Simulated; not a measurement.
# HoSbTe3: what a guessed cell relaxes into

The task: take a trial cell of HoSbTe3 to zero force and stress.

Program: an electronic-structure code. Level of theory: DFT PBE, scalar-relativistic, plane waves, PAW; 4f electrons in the core of a trivalent norm-conserving potential. These are calculated values, not measurements.

## 1. The structure to begin with

Symmetry: Pm-3m, No. 221, cubic system. Conventional cell: a = 5.302 Å, b = 5.302 Å, c = 5.302 Å, α = 90.00°, β = 90.00°, γ = 90.00°. Ho (site symmetry m-3m) has 12 Te at 3.75 Å in its first shell of neighbours. Around Sb (site symmetry m-3m) lie 6 Te at 2.65 Å. Te (site symmetry 4/mmm) is surrounded by 2 Sb at 2.65 Å and 4 Ho at 3.75 Å.

As a file:

```
Ho Sb Te
1.0
     5.30181    0.00000    0.00000
     0.00000    5.30181    0.00000
     0.00000    0.00000    5.30181
Ho Sb Te
1 1 3
Direct
  0.00000 0.00000 0.00000
  0.50000 0.50000 0.50000
  0.00000 0.50000 0.50000
  0.50000 0.00000 0.50000
  0.50000 0.50000 0.00000
```

A structure generator made this guess: species swapped into a database cell of ScRh3C (Pm-3m, No. 221), with Ho on the Sc sites, Te on the Rh sites and Sb on the C sites. The dimensions are guesses.

## 2. Probe: one point on a coarse mesh

The input, input.yaml:

```yaml
crystal:
  lattice:
    - [5.30181321, 0.0, 0.0]
    - [0.0, 5.30181321, 0.0]
    - [0.0, 0.0, 5.30181321]
  atoms:
    - { symbol: Ho, position: [0.0, 0.0, 0.0] }
    - { symbol: Sb, position: [0.5, 0.5, 0.5] }
    - { symbol: Te, position: [0.0, 0.5, 0.5] }
    - { symbol: Te, position: [0.5, 0.0, 0.5] }
    - { symbol: Te, position: [0.5, 0.5, 0.0] }
basis:
  ecutwfc: 690
kpoints:
  mp_grid: { grid: [4, 4, 4] }
hamiltonian:
  xc: pbe
  pseudopotentials:
    kind: paw
    paw: { Ho: "pseudopotentials/pbe/nc/lanthanide_3plus/Ho.nc.paw" }
scf:
  occupations: { method: gaussian, width: 0.1 }
  lower_state_search: "off"
output:
  forces: true
  stress: true
  eigenvalues: true
```

Run with:

```console
dft run input.yaml --threads 1 --pin off --max-ram 2560MiB --backend cpu --events-out ev --progress --plain --runs-dir out
```

The log of the run, cut to the lines that bear on the results:

```text
Warning: RAYON_NUM_THREADS=1 ignored (pool sized by the plan → 1); use --threads N
Ho: read from a norm-conserving record beside PAW files; such a site has no one-centre terms, and under a hybrid no exact exchange with its core (scaled_semilocal), whatever hamiltonian.pseudopotentials.frozen_core_exchange says
[...]
Pseudopotentials: kind: paw
Pseudopotential: Ho, nc, valence charge 11, recommended cutoff 680.284656 eV (normal), <dir>
Pseudopotential: Sb, paw, valence charge 15, recommended cutoff 420 eV (normal), Sb.paw
Pseudopotential: Te, paw, valence charge 16, recommended cutoff 420 eV (normal), Te.paw
Functional definition: PBE
[...]
Crystal: 5 atoms, lattice volume = 149.030 Å³
[...]
SCF converged after 9 iterations
Free energy (F): -28623.809105 eV
[...]
E sigma→0 (E₀):  -28623.797949 eV
Entropy (-TS):   -0.022312 eV (-4.462 meV/atom)
Fermi energy:    10.966987 eV
[...]
--- Forces (eV/Å), atoms counted from 1 ---
  atom   1  Ho    -0.00000000    -0.00000000    -0.00000000
  atom   2  Sb     0.00000000    -0.00000000     0.00000000
  atom   3  Te     0.00000000     0.00000000     0.00000000
  atom   4  Te     0.00000000    -0.00000000     0.00000000
  atom   5  Te     0.00000000    -0.00000000    -0.00000000
[...]
--- Stress (GPa, compression-positive) ---
       12.914220       0.000000       0.000000
       -0.000000      12.914220       0.000000
        0.000000       0.000000      12.914220
  P = ⅓ Tr σ = 12.9142 GPa (129.142 kbar)
--- Band table (eV; the first three rows and the last of 10) ---
[...]
```

Wall time 22 s (1 thread of Intel Xeon at 2.50GHz (Skylake/Cascade Lake), shared host); peak memory 0.52 GiB.

From the probe: pressure 12.9 GPa, largest force 0.00 eV/Å, gap on this mesh none (metal). A guess like this is first relaxed loosely on the coarse mesh.

## 3. Rough relaxation on the coarse mesh

input.yaml, as its differences from that of step 2:

```diff
@@ -27 +27,6 @@
   eigenvalues: true
+relax:
+  adjacent_minimum: "off"
+  f_tol: 0.04
+  max_steps: 70
+  cell: { stress_tol: 0.4 }
```

Run with:

```console
dft run input.yaml --threads 1 --pin off --max-ram 2560MiB --backend cpu --events-out ev --progress --plain --runs-dir out
```

The log of the run:

```text
Warning: RAYON_NUM_THREADS=1 ignored (pool sized by the plan → 1); use --threads N
Ho: read from a norm-conserving record beside PAW files; such a site has no one-centre terms, and under a hybrid no exact exchange with its core (scaled_semilocal), whatever hamiltonian.pseudopotentials.frozen_core_exchange says
Engine: dft, x86_64-unknown-linux-gnu
[... 5 set-up lines as earlier in the session ...]
  parameter kappa = 0.804
  parameter beta = 0.06672455060314922
  exchange = pbe_x(kappa = kappa, mu = beta*pi^2/3)
  correlation = pbe_c(beta = beta)
Crystal: 5 atoms, lattice volume = 149.030 Å³
Basis set: ecut = 690 eV, 6043 PW (Γ), exchange–correlation on 96×96×96 points (8 copies of the dense FFT grid, shifted against one another)
Bands: 45, of which v1, the nominal top of the filled ones, is band 37 counted from 1 (36 counted from 0)
Symmetry: 48 space group operations
Space group: Pm-3m (ITA 221), of the structure as read, at distance tolerance 5.3e-5 Å
k-points: 10 of 64
Non-local potential: Ho, projectors of the file, l = 0: 2, l = 1: 2, l = 2: 2, l = 3: 1
Non-local potential: Sb, projectors of the file, l = 0: 2, l = 1: 2, l = 2: 2, l = 3: 2
Non-local potential: Te, projectors of the file, l = 0: 2, l = 1: 2, l = 2: 2, l = 3: 2
PAW form: soft (Blöchl's): semilocal exchange-correlation on the pseudo side does not see the compensation charge
PAW one-centre angular grid: Sb, 590 points (default); XC on 64 Gauss nodes
PAW one-centre angular grid: Te, 590 points (default); XC on 64 Gauss nodes
Initial density: superposition of atomic densities (chi_scale 0.1, normalization cell, long waves kept (reshape's long-wave potential 0.00 eV rms))
Initial wavefunctions: pseudopotential atomic-orbital guess
Functional: x = pbe(κ = 0.804, μ = 0.2195149727645171), c = pbe(β = 0.06672455060314922)
SCF iter   1: F=—  HF=-28624.156687 eV  |F-HF|=—  |Δ(HF+E_count)|=         —  Δρ=2.22e-2  dr2=2.02e0  ethr=3.10e-3  ⟨swp⟩=7.5  Hψ=1919  notcnv=0
preconditioner: auto → Kerker (q_TF=auto, 2.428 Å⁻¹)  [metal: Δε(μ)=0.046 eV  Ē_g=7.214 eV  σ=0.100 eV  W_gap=0.25  n_scr=32 (ndim 8)  ℏωp=15.5 eV  f_vac=0.000  D(μ)=6.18/eV (n_scr^D=56)]
SCF iter   2: F=—  HF=-28623.887538 eV  |F-HF|=—  |Δ(HF+E_count)|=   2.69e-1  Δρ=1.27e-2  dr2=4.69e-1  ethr=2.73e-3  ⟨swp⟩=3.0  Hψ=626  notcnv=0  defer=14
SCF iter   3: F=—  HF=-28623.809867 eV  |F-HF|=—  |Δ(HF+E_count)|=   7.77e-2  Δρ=3.36e-3  dr2=2.63e-2  ethr=6.34e-4  ⟨swp⟩=2.7  Hψ=761  notcnv=0  defer=14
SCF iter   4: F=—  HF=-28623.808938 eV  |F-HF|=—  |Δ(HF+E_count)|=   9.29e-4  Δρ=8.30e-4  dr2=1.48e-3  ethr=3.55e-5  ⟨swp⟩=2.2  Hψ=783  notcnv=0  defer=12
SCF iter   5: F=—  HF=-28623.809143 eV  |F-HF|=—  |Δ(HF+E_count)|=   2.05e-4  Δρ=2.74e-4  dr2=1.89e-4  ethr=2.00e-6  ⟨swp⟩=2.1  Hψ=734  notcnv=0  defer=12
SCF iter   6: F=—  HF=-28623.809128 eV  |F-HF|=—  |Δ(HF+E_count)|=   1.49e-5  Δρ=1.01e-4  dr2=2.49e-5  ethr=2.55e-7  ⟨swp⟩=2.3  Hψ=786  notcnv=0  defer=12
SCF iter   7: F=—  HF=-28623.809103 eV  |F-HF|=—  |Δ(HF+E_count)|=   2.54e-5  Δρ=3.92e-5  dr2=3.57e-6  ethr=3.36e-8  ⟨swp⟩=2.0  Hψ=747  notcnv=0  defer=12
SCF iter   8: F=—  HF=-28623.809105 eV  |F-HF|=—  |Δ(HF+E_count)|=   2.19e-6  Δρ=1.22e-5  dr2=5.59e-7  ethr=4.83e-9  ⟨swp⟩=2.0  Hψ=610  notcnv=0  defer=12
SCF iter   9: F=-28623.809105 eV  HF=-28623.809105 eV  |F-HF|=9.63e-9  |Δ(HF+E_count)|=   1.10e-7  Δρ=2.98e-6  dr2=2.59e-8  ethr=1.35e-10  ⟨swp⟩=12.0  Hψ=2244  notcnv=0
SCF 1 converged in 9 iterations: F = -28623.809105 eV  dr2 = 2.59e-8
relax step   1: F+E_penalty+E_count = -28623.80910495 eV  Δ(F+E_penalty+E_count) = +0.000e0 eV  max|allowed force component| = 1.508e-28 eV/Å  Δτ_max = 0.0000 Å  P = +12.914 GPa  Ω = 149.030 Å³  (9 SCF iters, dr2 threshold 1.00e-7 eV, accepted)
Crystal: 5 atoms, lattice volume = 171.905 Å³
Basis set: ecut = 690 eV, 7075 PW (Γ), exchange–correlation on 96×96×96 points (8 copies of the dense FFT grid, shifted against one another)
Initial density: handed on by an earlier stage of this run
Initial wavefunctions: those handed on with the density
iter 1 solved again at ethr=4.77e-4 eV; its pass at ethr=3.10e-3 eV (dr2=3.53e-1 eV) is discarded
SCF iter   1: F=—  HF=-28624.903889 eV  |F-HF|=—  |Δ(HF+E_count)|=         —  Δρ=6.77e-3  dr2=3.54e-1  ethr=4.77e-4  ⟨swp⟩=1.7  Hψ=2582  notcnv=0
preconditioner: auto → Resta (q_TF=auto, 2.371 Å⁻¹)  ε∞=5.2  [insulator: Δε(μ)=0.118 eV  Ē_g=7.026 eV  σ=0.100 eV  W_gap=0.55  n_scr=32 (ndim 8)  ℏωp=14.4 eV  f_vac=0.003  D(μ)=4.08/eV (n_scr^D=26)  ε∞_Penn≈5.2]
SCF iter   2: F=—  HF=-28624.839157 eV  |F-HF|=—  |Δ(HF+E_count)|=   6.47e-2  Δρ=2.23e-3  dr2=1.43e-2  ethr=4.77e-4  ⟨swp⟩=3.0  Hψ=684  notcnv=0
preconditioner: auto → Kerker (q_TF=auto, 2.371 Å⁻¹)  [metal: Δε(μ)=0.011 eV  Ē_g=6.840 eV  σ=0.100 eV  W_gap=0.06  n_scr=32 (ndim 8)  ℏωp=14.4 eV  f_vac=0.002  D(μ)=4.77/eV (n_scr^D=26)]
SCF iter   3: F=—  HF=-28624.838259 eV  |F-HF|=—  |Δ(HF+E_count)|=   8.98e-4  Δρ=1.21e-3  dr2=2.91e-3  ethr=1.94e-5  ⟨swp⟩=2.0  Hψ=637  notcnv=0
SCF iter   4: F=—  HF=-28624.838693 eV  |F-HF|=—  |Δ(HF+E_count)|=   4.34e-4  Δρ=3.39e-4  dr2=4.85e-4  ethr=3.93e-6  ⟨swp⟩=2.1  Hψ=615  notcnv=0
SCF iter   5: F=—  HF=-28624.838676 eV  |F-HF|=—  |Δ(HF+E_count)|=   1.70e-5  Δρ=9.64e-5  dr2=2.61e-5  ethr=6.55e-7  ⟨swp⟩=2.2  Hψ=612  notcnv=0
SCF iter   6: F=—  HF=-28624.838684 eV  |F-HF|=—  |Δ(HF+E_count)|=   8.69e-6  Δρ=2.72e-5  dr2=2.52e-6  ethr=3.53e-8  ⟨swp⟩=2.5  Hψ=735  notcnv=0
SCF iter   7: F=-28624.838685 eV  HF=-28624.838685 eV  |F-HF|=6.94e-8  |Δ(HF+E_count)|=   3.22e-7  Δρ=9.05e-6  dr2=2.82e-7  ethr=6.76e-10  ⟨swp⟩=8.3  Hψ=2198  notcnv=0
SCF 2 converged in 7 iterations: F = -28624.838685 eV  dr2 = 2.82e-7
relax step   2: F+E_penalty+E_count = -28624.83868473 eV  Δ(F+E_penalty+E_count) = -1.030e0 eV  max|allowed force component| = 1.899e-29 eV/Å  Δτ_max = 0.0000 Å  P = +2.705 GPa  Ω = 171.905 Å³  energy of the carried Pulay correction = -2.135e-4 eV  (7 SCF iters, dr2 threshold 5.00e-7 eV, accepted)
Crystal: 5 atoms, lattice volume = 179.183 Å³
Basis set: ecut = 690 eV, 7249 PW (Γ), exchange–correlation on 96×96×96 points (8 copies of the dense FFT grid, shifted against one another)
iter 1 solved again at ethr=3.83e-5 eV; its pass at ethr=3.10e-3 eV (dr2=2.84e-2 eV) is discarded
SCF iter   1: F=—  HF=-28624.918020 eV  |F-HF|=—  |Δ(HF+E_count)|=         —  Δρ=1.78e-3  dr2=2.81e-2  ethr=3.83e-5  ⟨swp⟩=2.0  Hψ=2410  notcnv=0
preconditioner: auto → Kerker (q_TF=auto, 2.354 Å⁻¹)  [metal: Δε(μ)=0.060 eV  Ē_g=6.654 eV  σ=0.100 eV  W_gap=0.32  n_scr=32 (ndim 8)  ℏωp=14.1 eV  f_vac=0.003  D(μ)=4.71/eV (n_scr^D=26)]
SCF iter   2: F=—  HF=-28624.914413 eV  |F-HF|=—  |Δ(HF+E_count)|=   3.61e-3  Δρ=8.45e-4  dr2=5.81e-3  ethr=3.79e-5  ⟨swp⟩=1.1  Hψ=451  notcnv=0
SCF iter   3: F=—  HF=-28624.913691 eV  |F-HF|=—  |Δ(HF+E_count)|=   7.22e-4  Δρ=2.35e-4  dr2=1.14e-4  ethr=7.85e-6  ⟨swp⟩=1.9  Hψ=570  notcnv=0
SCF iter   4: F=—  HF=-28624.913690 eV  |F-HF|=—  |Δ(HF+E_count)|=   9.52e-7  Δρ=7.00e-5  dr2=1.84e-5  ethr=1.54e-7  ⟨swp⟩=2.2  Hψ=698  notcnv=0
SCF iter   5: F=—  HF=-28624.913693 eV  |F-HF|=—  |Δ(HF+E_count)|=   2.05e-6  Δρ=1.61e-5  dr2=6.96e-7  ethr=2.48e-8  ⟨swp⟩=2.2  Hψ=621  notcnv=0
SCF iter   6: F=-28624.913693 eV  HF=-28624.913693 eV  |F-HF|=7.78e-9  |Δ(HF+E_count)|=   1.74e-7  Δρ=4.68e-6  dr2=3.85e-8  ethr=6.76e-10  ⟨swp⟩=8.0  Hψ=2168  notcnv=0
SCF 3 converged in 6 iterations: F = -28624.913693 eV  dr2 = 3.85e-8
relax step   3: F+E_penalty+E_count = -28624.91369268 eV  Δ(F+E_penalty+E_count) = -7.501e-2 eV  max|allowed force component| = 2.128e-28 eV/Å  Δτ_max = 0.0000 Å  P = +0.674 GPa  Ω = 179.183 Å³  energy of the carried Pulay correction = -2.752e-4 eV  (6 SCF iters, dr2 threshold 5.00e-7 eV, accepted)
Crystal: 5 atoms, lattice volume = 182.346 Å³
Basis set: ecut = 690 eV, 7497 PW (Γ), exchange–correlation on 96×96×96 points (8 copies of the dense FFT grid, shifted against one another)
iter 1 solved again at ethr=6.36e-6 eV; its pass at ethr=3.10e-3 eV (dr2=4.71e-3 eV) is discarded
SCF iter   1: F=—  HF=-28624.920144 eV  |F-HF|=—  |Δ(HF+E_count)|=         —  Δρ=7.14e-4  dr2=4.64e-3  ethr=6.36e-6  ⟨swp⟩=2.3  Hψ=2441  notcnv=0
preconditioner: auto → Kerker (q_TF=auto, 2.348 Å⁻¹)  [metal: Δε(μ)=0.049 eV  Ē_g=6.535 eV  σ=0.100 eV  W_gap=0.27  n_scr=32 (ndim 8)  ℏωp=14.0 eV  f_vac=0.003  D(μ)=4.89/eV (n_scr^D=26)]
SCF iter   2: F=—  HF=-28624.919561 eV  |F-HF|=—  |Δ(HF+E_count)|=   5.83e-4  Δρ=3.25e-4  dr2=8.65e-4  ethr=6.28e-6  ⟨swp⟩=1.0  Hψ=450  notcnv=0
SCF iter   3: F=—  HF=-28624.919451 eV  |F-HF|=—  |Δ(HF+E_count)|=   1.10e-4  Δρ=9.53e-5  dr2=1.93e-5  ethr=1.17e-6  ⟨swp⟩=1.9  Hψ=556  notcnv=0
SCF iter   4: F=—  HF=-28624.919437 eV  |F-HF|=—  |Δ(HF+E_count)|=   1.40e-5  Δρ=2.68e-5  dr2=2.28e-6  ethr=2.60e-8  ⟨swp⟩=2.3  Hψ=606  notcnv=0
SCF iter   5: F=-28624.919437 eV  HF=-28624.919437 eV  |F-HF|=2.10e-8  |Δ(HF+E_count)|=   4.94e-7  Δρ=6.51e-6  dr2=1.27e-7  ethr=6.76e-10  ⟨swp⟩=8.3  Hψ=2157  notcnv=0
SCF 4 converged in 5 iterations: F = -28624.919437 eV  dr2 = 1.27e-7
relax step   4: F+E_penalty+E_count = -28624.91943710 eV  Δ(F+E_penalty+E_count) = -5.744e-3 eV  max|allowed force component| = 3.763e-29 eV/Å  Δτ_max = 0.0000 Å  P = -0.078 GPa  Ω = 182.346 Å³  energy of the carried Pulay correction = -3.012e-4 eV  (5 SCF iters, dr2 threshold 5.00e-7 eV, accepted)
Basis set: ecut = 690 eV, 7497 PW (Γ), exchange–correlation on 100×100×100 points (8 copies of the dense FFT grid, shifted against one another)
Initial wavefunctions: pseudopotential atomic-orbital guess (no wavefunctions were taken with the density)
iter 1 solved again at ethr=1.71e-7 eV; its pass at ethr=3.10e-3 eV (dr2=1.26e-4 eV) is discarded
SCF iter   1: F=—  HF=-28624.922107 eV  |F-HF|=—  |Δ(HF+E_count)|=         —  Δρ=2.03e-4  dr2=4.58e-6  ethr=1.71e-7  ⟨swp⟩=4.1  Hψ=3336  notcnv=0
preconditioner: auto → Kerker (q_TF=auto, 2.348 Å⁻¹)  [metal: Δε(μ)=0.034 eV  Ē_g=6.514 eV  σ=0.100 eV  W_gap=0.19  n_scr=32 (ndim 8)  ℏωp=14.0 eV  f_vac=0.003  D(μ)=4.97/eV (n_scr^D=32)]
SCF iter   2: F=—  HF=-28624.922338 eV  |F-HF|=—  |Δ(HF+E_count)|=   2.32e-4  Δρ=1.05e-4  dr2=1.22e-6  ethr=6.19e-9  ⟨swp⟩=2.1  Hψ=621  notcnv=0
SCF iter   3: F=—  HF=-28624.922466 eV  |F-HF|=—  |Δ(HF+E_count)|=   1.28e-4  Δρ=2.77e-6  dr2=1.38e-8  ethr=1.65e-9  ⟨swp⟩=2.3  Hψ=820  notcnv=0
SCF iter   4: F=-28624.922466 eV  HF=-28624.922466 eV  |F-HF|=3.70e-9  |Δ(HF+E_count)|=  2.11e-10  Δρ=1.15e-6  dr2=3.00e-9  ethr=4.32e-12  ⟨swp⟩=7.5  Hψ=2091  notcnv=0
SCF 5 converged in 4 iterations: F = -28624.922466 eV  dr2 = 3.00e-9
relax step   5: F+E_penalty+E_count = -28624.92246588 eV  Δ(F+E_penalty+E_count) = -3.029e-3 eV  max|allowed force component| = 6.221e-29 eV/Å  Δτ_max = 0.0000 Å  P = -0.040 GPa  Ω = 182.346 Å³  stress off target by 4.03e-2 GPa  SCF on the basis re-selected at this cell (its energy is not comparable with the rows above)  (4 SCF iters)
basis re-selected at this cell: Δ(F+E_penalty+E_count) = -3.029e-3 eV, ΔP = +0.037 GPa vs the last step (what re-selecting the basis moved, of the pressure what is left beyond the Pulay correction that the steps carried, after the strain that the cell walked since its last selection, with what the two solves' SCF thresholds leave and, on support functions, any second-order correction that the steps lacked; it is no measure of the basis error at this ecutwfc). The dense FFT grid was sized anew with the basis: this SCF ran on 50×50×50 points, the steps before it on 48×48×48, so part of this shift can come from that change (see relax.cell in the input reference). This SCF's stress stands 4.03e-2 GPa from its target on what of the cell is left free (relax.cell.stress_tol is 4.00e-1 GPa) and its largest allowed force component is 6.22e-29 eV/Å (relax.f_tol is 4.00e-2 eV/Å): within both
SCF converged after 4 iterations
Free energy (F): -28624.922466 eV
Harris-Foulkes:  -28624.922466 eV  (|F-HF|=3.70e-9)
Internal energy: -28624.897617 eV  (E = F + TS)
E sigma→0 (E₀):  -28624.910041 eV
Entropy (-TS):   -0.024849 eV (-4.970 meV/atom)
Fermi energy:    8.063395 eV
--- Per-component energies (eV) ---
  E_band       = -1188.731086
  E_kinetic    = 1035.320604
  E_local      = -7158.153125  (includes V_loc(G=0)·N_el)
  E_nonlocal   = -553.256037
  E_hartree    = 3865.426020
  E_xc         = -809.516706
  E_vxc        = -608.097703  (∫ρ·V_xc dr)
  E_paw        = -18563.159420  (= ΣΔE_a)
  E_vpaw       = -1635.396655  (= ΣTr[D̂ρ^β])
  E_aug_tail   = 0.000137  (compensation charges beyond the density's cutoff)
  E_ewald      = -6441.559089
  E_smearing   = -0.024849  (= −TS)
  E_closure    = -0.000000  (closes the sum)
  Σ components = -28624.922466   (vs F -28624.922466, Δ=0.00e0)
--- Forces (eV/Å), atoms counted from 1 ---
  atom   1  Ho     0.00000000     0.00000000     0.00000000
  atom   2  Sb    -0.00000000     0.00000000    -0.00000000
  atom   3  Te    -0.00000000     0.00000000    -0.00000000
  atom   4  Te    -0.00000000    -0.00000000     0.00000000
  atom   5  Te    -0.00000000     0.00000000    -0.00000000
  max |Σ_I F_I| component: 1.10e-28 eV/Å
--- Stress (GPa, compression-positive) ---
       -0.040326      -0.000000      -0.000000
       -0.000000      -0.040326       0.000000
       -0.000000       0.000000      -0.040326
  P = ⅓ Tr σ = -0.0403 GPa (-0.403 kbar)
--- Band table (eV; the first three rows and the last of 10) ---
  k-point 0: bands = ["-44.1001", "-28.5577", "-28.5554", "-28.5554", "-28.5089", "-28.5089", "-28.5089", "-28.5024", "-28.5024", "-28.5024", "-28.4033", "-28.4033", "-28.4019", "-28.4019", "-28.4019", "-28.4005", "-21.5766", "-21.5766", "-21.5516", "-21.5516", "-21.5516", "-18.6813", "-18.6813", "-18.6813", "-5.0467", "-2.2119", "-2.2119", "1.2662", "2.4773", "2.4773", "2.4773", "6.8668", "6.8668", "6.8668", "6.8918", "6.8918", "6.8918", "7.7065", "8.5499", "8.5499", "8.7096", "8.7096", "8.7096", "12.4992", "12.4992"]
  k-point 1: bands = ["-44.1001", "-28.5572", "-28.5554", "-28.5548", "-28.5089", "-28.5079", "-28.5079", "-28.5033", "-28.5033", "-28.5024", "-28.4033", "-28.4029", "-28.4019", "-28.4019", "-28.4019", "-28.4008", "-21.5784", "-21.5766", "-21.5518", "-21.5518", "-21.5516", "-18.6817", "-18.6813", "-18.6813", "-4.8719", "-2.5985", "-2.1997", "0.5713", "2.5663", "2.5663", "4.1540", "6.0461", "6.3759", "6.4121", "6.4121", "6.7411", "6.7411", "8.7656", "8.7735", "9.1120", "9.2756", "9.3087", "9.3087", "11.5272", "12.2644"]
  k-point 2: bands = ["-44.1001", "-28.5570", "-28.5554", "-28.5540", "-28.5089", "-28.5056", "-28.5056", "-28.5055", "-28.5055", "-28.5024", "-28.4033", "-28.4023", "-28.4019", "-28.4019", "-28.4019", "-28.4014", "-21.5803", "-21.5766", "-21.5521", "-21.5521", "-21.5516", "-18.6821", "-18.6812", "-18.6812", "-4.6280", "-3.0553", "-2.1875", "0.3379", "2.6653", "2.6653", "4.9422", "6.0363", "6.0363", "6.0387", "6.6265", "6.6265", "7.6958", "7.8089", "8.8260", "9.2737", "9.8226", "9.9264", "9.9264", "10.8048", "11.1078"]
  k-point 9: bands = ["-44.1001", "-28.5540", "-28.5540", "-28.5540", "-28.5059", "-28.5059", "-28.5059", "-28.5050", "-28.5050", "-28.5050", "-28.4029", "-28.4023", "-28.4023", "-28.4023", "-28.4015", "-28.4015", "-21.5821", "-21.5821", "-21.5527", "-21.5527", "-21.5527", "-18.6819", "-18.6819", "-18.6819", "-2.9760", "-2.9760", "-2.9760", "-2.9482", "4.5236", "4.5236", "4.5236", "6.8716", "6.8716", "7.3640", "8.0442", "8.0442", "8.0442", "8.2069", "8.2069", "8.2069", "8.9736", "8.9736", "8.9736", "9.2359", "9.2359"]
--- Relaxed structure (4 steps of the walk, 4 accepted, 1 SCFs on fresh bases) ---
  F+E_penalty+E_count = -28624.92246588 eV   max|allowed force component| = 6.221e-29 eV/Å   (the final SCF, on the basis selected at the relaxed cell)
  cell:  # Å, volume = 182.3461 Å³
    - [5.670641475230641, -1.5407439555097885e-33, -1.7975346147614202e-33]
    - [-5.135813185032628e-34, 5.670641475230641, 6.419766481290787e-35]
    - [-3.851859888774471e-33, 6.419766481290787e-35, 5.670641475230641]
  atoms:
    - { symbol: Ho, position: [1.4046004307087967e-34, -5.569967225219236e-35, 6.780829665485907e-35] }
    - { symbol: Sb, position: [0.49999999999999994, 0.49999999999999994, 0.49999999999999994] }
    - { symbol: Te, position: [-1.0171244498224504e-34, 0.49999999999999994, 0.49999999999999994] }
    - { symbol: Te, position: [0.49999999999999994, 1.3803831819021495e-34, 0.49999999999999994] }
    - { symbol: Te, position: [0.49999999999999994, 0.49999999999999994, -7.749519617696293e-35] }
```

Run time: 1.9 min. Hardware: 1 thread of Intel Xeon at 2.50GHz (Skylake/Cascade Lake), shared host; peak memory 0.59 GiB.

The steps of the relaxation:

| step | energy from step 1 (eV/cell) | largest force component (eV/Å) | pressure (GPa) | volume (Å³) |
| --- | --- | --- | --- | --- |
| 1 | 0.0000 | 0.0000 | 12.91 | 149.03 |
| 2 | -1.0296 | 0.0000 | 2.71 | 171.91 |
| 3 | -1.1046 | 0.0000 | 0.67 | 179.18 |
| 4 | -1.1103 | 0.0000 | -0.08 | 182.35 |
| 5 | -1.1134 | 0.0000 | -0.04 | 182.35 |

Step 1 is the start. Step 5 repeats the geometry before it on a plane-wave basis chosen anew for that cell, so its energy need not be comparable with the rows above.

|  | before | after | change |
| --- | --- | --- | --- |
| a (Å) | 5.302 | 5.671 | +7.0 % |
| b (Å) | 5.302 | 5.671 | +7.0 % |
| c (Å) | 5.302 | 5.671 | +7.0 % |
| volume (Å³/atom) | 29.81 | 36.47 | +22.4 % |
| shortest distance (Å) | 2.651 | 2.835 | +7.0 % |
| space group (0.01 Å) | Pm-3m | Pm-3m | same |

The run keeps the 48 symmetry operations of the start, so it could not have lowered the symmetry.

(Continued in part 2 of 2.)
